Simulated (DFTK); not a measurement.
## Ti3Al: single point with PBEsol

The system is Ti3Al.

```
Ti Al
1.0
     2.92754    0.00000    0.00000
    -1.46377    2.53533    0.00000
     0.00000    0.00000    9.22636
Ti Al
3 1
Direct
  0.33333 0.66667 0.24941
  0.33333 0.66667 0.75059
  0.66667 0.33333 0.00000
  0.66667 0.33333 0.50000
```

The cell comes from a database or a generator and needn't be the stable form of this composition.

* Program: DFTK 0.8.2
* Task: single point
* Functional: PBEsol
* Potentials or basis: dojo.nc.sr.pbesol.v0_4_1.standard.upf (PBEsol)
* Cutoff: 1143 eV
* k mesh: 10 × 10 × 3
* Occupations: fermi-dirac, width 0.05 eV
* Spin: no spin polarisation
* Valence electrons: Al 3, Ti 12
* SCF tolerance on the density: 1e-06

* Pressure: -3.4 GPa
* Largest force: 0.078 eV/Å
* Band gap on the k mesh: none (metal or under the smearing width)

Forces on the atoms (eV/Å):
```
Ti   0.000  0.000 -0.078
Ti   0.000  0.000  0.078
Ti   0.000  0.000  0.000
Al   0.000  0.000  0.000
```

Stress tensor (GPa, compression positive):
```
-3.48  0.00  0.00
 0.00 -3.48  0.00
 0.00  0.00 -3.31
```

Levels at points of the mesh, in eV from the Fermi level:
```csv
k point,band 18,band 19,band 20,band 21,band 22,band 23
"(0.00, 0.00, 0.00)",0.47,0.73,0.82,0.82,0.91,0.91
"(-0.50, 0.00, 0.00)",-1.22,-0.65,-0.40,0.89,0.99,1.12
```

Run time: 10 min on 1 thread of Intel(R) Xeon(R) Platinum 8375C CPU @ 2.90GHz (Ice Lake) (shared host), peak memory 2.9 GiB.
